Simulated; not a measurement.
# GeH2MeF (CH5FGe): one molecule under many settings

How do the results and run time of GeH2MeF (CH5FGe) respond when the settings are drawn wide?

Computed with an electronic-structure code, Gaussian basis. Level: the settings change from run to run.

## 1. The geometry

The structure was relaxed beforehand with r2SCAN-D4 in a triple-zeta def2 set.

8 atoms, charge 0, spin multiplicity 1.

Atoms are counted from 1 here; the program's logs count them from 0.

Bond lengths: Ge1–H2 1.535 Å, Ge1–H3 1.535 Å, Ge1–C4 1.937 Å, Ge1–F8 1.749 Å, C4–H5 1.092 Å, C4–H6 1.090 Å, C4–H7 1.090 Å. Angles: H2–Ge1–H3 111.8°, H2–Ge1–C4 113.6°, H2–Ge1–F8 105.5°, H3–Ge1–C4 113.6°, H3–Ge1–F8 105.5°, C4–Ge1–F8 106.0°, Ge1–C4–H5 110.5°, Ge1–C4–H6 109.7°, Ge1–C4–H7 109.9°, H5–C4–H6 108.8°, H5–C4–H7 108.8°, H6–C4–H7 109.0°.

## 2. wPBEh/cc-pVDZ

Set apart from the defaults: charge +1, multiplicity 2, coordinates scaled by 1.25.

Contents of in.yaml:

```yaml
crystal:
  periodic: [false, false, false]
  atoms:
    - {symbol: Ge, position_ang: [0.599525, -0.842769, 0.431822]}
    - {symbol: H, position_ang: [0.536515, -0.991453, 2.344046]}
    - {symbol: H, position_ang: [2.392299, -0.997581, -0.234967]}
    - {symbol: C, position_ang: [-0.593260, 1.080165, -0.428930]}
    - {symbol: H, position_ang: [-0.023472, 2.235988, 0.020001]}
    - {symbol: H, position_ang: [-1.891090, 1.040148, -0.014817]}
    - {symbol: H, position_ang: [-0.561420, 1.074141, -1.791363]}
    - {symbol: F, position_ang: [-0.459097, -2.598627, -0.325792]}
basis:
  gaussian: {orbitals: cc-pVDZ}
total_charge: 1
magnetization: {spin_polarized: true, initial_magnetization: 1}
hamiltonian: {xc: {name: wPBEh}}
scf: {omitted_lower_state_checks: [starts]}
output: {forces: true}
```

Run with:

```bash
$ dft run in.yaml --threads 4 --pin off --events-out ev --progress --plain --max-ram 3916MiB
```

The log of the run, cut to the lines that bear on the results:

```text
Functional definition: wPBEh
  name "wPBEh"
  cite "Heyd, Scuseria & Ernzerhof, J. Chem. Phys. 118, 8207 (2003) doi:10.1063/1.1564060"
  cite "Krukau, Vydrov, Izmaylov & Scuseria, J. Chem. Phys. 125, 224106 (2006) doi:10.1063/1.2404663"
  cite "Heyd & Scuseria, J. Chem. Phys. 120, 7274 (2004) doi:10.1063/1.1668634"
  cite "Ernzerhof & Perdew, J. Chem. Phys. 109, 3313 (1998) doi:10.1063/1.476928"
  cite "Perdew, Burke & Ernzerhof, Phys. Rev. Lett. 77, 3865 (1996) doi:10.1103/PhysRevLett.77.3865"
  parent pbe
[...]
811 factors; integrals over basis functions are off by at most 1.4e-3 eV
75 factors; integrals over basis functions are off by at most 6.6e-7 eV
[...]
mean field -60326.43145405 eV, -2216.9554652126 hartree, gradient 8.1e-7 eV, S^2 0.770828; 0 other end points of the search recorded, 0 dependent functions left out
[...]
reference -60326.43148886 eV, -2216.9554664918 hartree; 26, 25 occupied and 54, 55 virtual orbitals, 811 factors
Total energy: -60326.43148886 eV, -2216.9554664918 hartree
Atom 0 at     0.599525    -0.842769     0.431822 Å, force     0.502528    -2.739522     0.366701 eV/Å
Atom 1 at     0.536515    -0.991453     2.344046 Å, force    -0.255511     0.304390    -2.794585 eV/Å
Atom 2 at     2.392299    -0.997581    -0.234967 Å, force    -2.731237     0.312711     0.645659 eV/Å
Atom 3 at    -0.593260     1.080165    -0.428930 Å, force    -2.562583     3.629552    -1.836547 eV/Å
Atom 4 at    -0.023472     2.235988     0.020001 Å, force    -1.331305    -4.067292    -1.075251 eV/Å
Atom 5 at    -1.891090     1.040148    -0.014817 Å, force     4.292489    -0.396272    -1.044399 eV/Å
Atom 6 at    -0.561420     1.074141    -1.791363 Å, force     0.217863    -0.504227     4.402497 eV/Å
Atom 7 at    -0.459097    -2.598627    -0.325792 Å, force     1.867756     3.460660     1.335925 eV/Å
Dipole moment:     0.147962     1.160438     0.104937 e Å
Checks for a lower state left out: starts
```

It took 4.7 s on 4 threads of Arm Neoverse V1, shared host.

Largest force 4.808 eV/Å, ⟨S²⟩ 0.771.

## 3. wB97X/aug-cc-pVDZ

Options: density fitting with def2-universal-jkfit, a point charge of 0.50 e beside it.

Contents of in.yaml:

```yaml
crystal:
  periodic: [false, false, false]
  atoms:
    - {symbol: Ge, position_ang: [0.479620, -0.674215, 0.345457]}
    - {symbol: H, position_ang: [0.429212, -0.793163, 1.875237]}
    - {symbol: H, position_ang: [1.913839, -0.798065, -0.187973]}
    - {symbol: C, position_ang: [-0.474608, 0.864132, -0.343144]}
    - {symbol: H, position_ang: [-0.018778, 1.788790, 0.016001]}
    - {symbol: H, position_ang: [-1.512872, 0.832118, -0.011853]}
    - {symbol: H, position_ang: [-0.449136, 0.859313, -1.433090]}
    - {symbol: F, position_ang: [-0.367277, -2.078901, -0.260634]}
basis:
  gaussian: {orbitals: aug-cc-pVDZ, fitting: {mean_field: def2-universal-jkfit}, point_charges: [{charge: 0.50, position_ang: [5.886, -0.565, -0.390]}]}
hamiltonian: {xc: {name: wB97X}}
scf: {omitted_lower_state_checks: [starts]}
output: {forces: true}
```

Same command.

The log of the run, cut to the lines that bear on the results:

```text
Functional definition: wB97X
  name "wB97X"
  cite "Chai & Head-Gordon, J. Chem. Phys. 128, 084106 (2008) doi:10.1063/1.2834918"
  cite "Becke, J. Chem. Phys. 107, 8554 (1997) doi:10.1063/1.475007"
[...]
  # The coefficients of nought are those of the uniform gas.
[...]
      + exact_x_lr(omega)
[...]
      + integral(e_c_pw_opposite_spin*poly(b97_u_opposite, 1, cos1, cos2, cos3, cos4))
[...]
508 factors; integrals over basis functions are off by at most 3.6e-1 eV
508 factors; integrals over basis functions are off by at most 1.1e-3 eV
[...]
mean field -60354.65689884 eV, -2217.9927311767 hartree, gradient 1.9e-5 eV, S^2 0.000000; 0 other end points of the search recorded, 0 dependent functions left out
[...]
reference -60354.65684949 eV, -2217.9927293629 hartree; 26, 26 occupied and 101, 101 virtual orbitals, 508 factors
Total energy: -60354.65684949 eV, -2217.9927293629 hartree
Atom 0 at     0.479620    -0.674215     0.345457 Å, force    -0.094899     0.542045     0.254891 eV/Å
Atom 1 at     0.429212    -0.793163     1.875237 Å, force     0.064579    -0.017091     0.007157 eV/Å
Atom 2 at     1.913839    -0.798065    -0.187973 Å, force     0.135010    -0.015907    -0.037161 eV/Å
Atom 3 at    -0.474608     0.864132    -0.343144 Å, force     0.226964    -0.216516     0.078602 eV/Å
Atom 4 at    -0.018778     1.788790     0.016001 Å, force     0.078970     0.202857     0.073061 eV/Å
Atom 5 at    -1.512872     0.832118    -0.011853 Å, force    -0.205720    -0.015336     0.070286 eV/Å
Atom 6 at    -0.449136     0.859313    -1.433090 Å, force    -0.018261     0.011118    -0.231986 eV/Å
Atom 7 at    -0.367277    -2.078901    -0.260634 Å, force    -0.181757    -0.477799    -0.210358 eV/Å
Dipole moment:     0.038732     0.518840     0.116657 e Å
Checks for a lower state left out: starts
```

Wall time 4.5 s (4 threads of Arm Neoverse V1, shared host).

Largest force 0.606 eV/Å, dipole 2.56 D.

## 4. r2SCAN0/STO-3G

Options: density fitting with cc-pVTZ-jkfit, D4 dispersion.

Edit in.yaml of step 3 so:

```diff
@@ -12,4 +12,4 @@
 basis:
-  gaussian: {orbitals: aug-cc-pVDZ, fitting: {mean_field: def2-universal-jkfit}, point_charges: [{charge: 0.50, position_ang: [5.886, -0.565, -0.390]}]}
-hamiltonian: {xc: {name: wB97X}}
+  gaussian: {orbitals: STO-3G, fitting: {mean_field: cc-pVTZ-jkfit}}
+hamiltonian: {xc: {name: r2SCAN0}, dispersion: d4}
 scf: {omitted_lower_state_checks: [starts]}
```

Same command.

The log of the run, cut to the lines that bear on the results:

```text
Functional definition: r2SCAN0
  name "r2SCAN0"
  cite "Bursch, Neugebauer, Ehlert & Grimme, J. Chem. Phys. 156, 134105 (2022) doi:10.1063/5.0086040"
  cite "Furness, Kaplan, Ning, Perdew & Sun, J. Phys. Chem. Lett. 11, 8208 (2020) doi:10.1021/acs.jpclett.0c02405"
  cite "Furness, Kaplan, Ning, Perdew & Sun, J. Phys. Chem. Lett. 11, 9248 (2020) doi:10.1021/acs.jpclett.0c03077"
  parent r2scan
[...]
515 factors; integrals over basis functions are off by at most 1.8e-2 eV
[...]
mean field -59651.88485594 eV, -2192.1663349561 hartree, gradient 1.1e-5 eV, S^2 0.000000; 0 other end points of the search recorded, 0 dependent functions left out
[...]
reference -59651.88486006 eV, -2192.1663351076 hartree; 26, 26 occupied and 7, 7 virtual orbitals, 515 factors
Total energy: -59651.91512220 eV, -2192.1674472205 hartree
Atom 0 at     0.479620    -0.674215     0.345457 Å, force     0.431471    -0.700782     0.309267 eV/Å
Atom 1 at     0.429212    -0.793163     1.875237 Å, force     0.135468     0.318497    -1.985635 eV/Å
Atom 2 at     1.913839    -0.798065    -0.187973 Å, force    -1.839205     0.325905     0.759168 eV/Å
Atom 3 at    -0.474608     0.864132    -0.343144 Å, force     0.938213    -1.156223     0.683500 eV/Å
Atom 4 at    -0.018778     1.788790     0.016001 Å, force    -0.157167     0.002401    -0.119303 eV/Å
Atom 5 at    -1.512872     0.832118    -0.011853 Å, force     0.019614     0.136705    -0.102500 eV/Å
Atom 6 at    -0.449136     0.859313    -1.433090 Å, force    -0.093138     0.130064     0.051476 eV/Å
Atom 7 at    -0.367277    -2.078901    -0.260634 Å, force     0.564742     0.943432     0.404027 eV/Å
Dipole moment:     0.087729     0.209281     0.062753 e Å
Checks for a lower state left out: starts
```

It took 0.91 s on 4 threads of Arm Neoverse V1, shared host.

Largest force 2.016 eV/Å, dipole 1.13 D.

## 5. wB97/aug-cc-pVDZ

Edit in.yaml of step 4 so:

```diff
@@ -12,5 +12,4 @@
 basis:
-  gaussian: {orbitals: STO-3G, fitting: {mean_field: cc-pVTZ-jkfit}}
-hamiltonian: {xc: {name: r2SCAN0}, dispersion: d4}
+  gaussian: {orbitals: aug-cc-pVDZ}
+hamiltonian: {xc: {name: wB97}}
 scf: {omitted_lower_state_checks: [starts]}
-output: {forces: true}
```

Launched as before.

The log of the run, cut to the lines that bear on the results:

```text
Functional definition: wB97
  name "wB97"
  cite "Chai & Head-Gordon, J. Chem. Phys. 128, 084106 (2008) doi:10.1063/1.2834918"
  cite "Becke, J. Chem. Phys. 107, 8554 (1997) doi:10.1063/1.475007"
[...]
  # The coefficients of nought are those of the uniform gas.
[...]
      + integral(e_c_pw_opposite_spin*poly(b97_u_opposite, 1, cos1, cos2, cos3, cos4))
[...]
1191 factors; their error is unknown
590 factors; integrals over basis functions are off by at most 9.4e-6 eV
[...]
mean field -60357.87654771 eV, -2218.1110510901 hartree, gradient 4.8e-5 eV, S^2 0.000000; 0 other end points of the search recorded, 0 dependent functions left out
reference -60357.87653230 eV, -2218.1110505241 hartree; 26, 26 occupied and 101, 101 virtual orbitals, 1191 factors
Total energy: -60357.87653230 eV, -2218.1110505241 hartree
Checks for a lower state left out: starts
```

It took 3.5 s on 4 threads of Arm Neoverse V1, shared host.

## 6. All runs side by side

```tsv
level	charge	multiplicity	geometry	functions	energy (eV)	time
wPBEh/cc-pVDZ	1	2	scaled	80	-60326.431	4.7 s
wB97X/aug-cc-pVDZ	0	1	relaxed, point charge	127	-60354.657	4.5 s
r2SCAN0/STO-3G	0	1	relaxed	33	-59651.915	0.91 s
wB97/aug-cc-pVDZ	0	1	relaxed	127	-60357.877	3.5 s
```

## 7. What came out

| quantity | value |
| --- | --- |
| runs | 4 |
| quickest | r2SCAN0/STO-3G, 0.91 s |
| slowest | wPBEh/cc-pVDZ, 4.7 s |
| spread of total energies, same state and geometry | 706.0 eV |

What this shows: Run time spans a factor of 5, from r2SCAN0/STO-3G to wPBEh/cc-pVDZ. The jobs differ in tasks and options as well as level. Total energies at one charge and spin differ by 706 eV between levels, so only differences within one level mean anything. At the r2SCAN-D4/def2-TZVP geometry and in the same state, the sound runs without point charges leave forces up to 2.02 eV/Å (r2SCAN0/STO-3G).
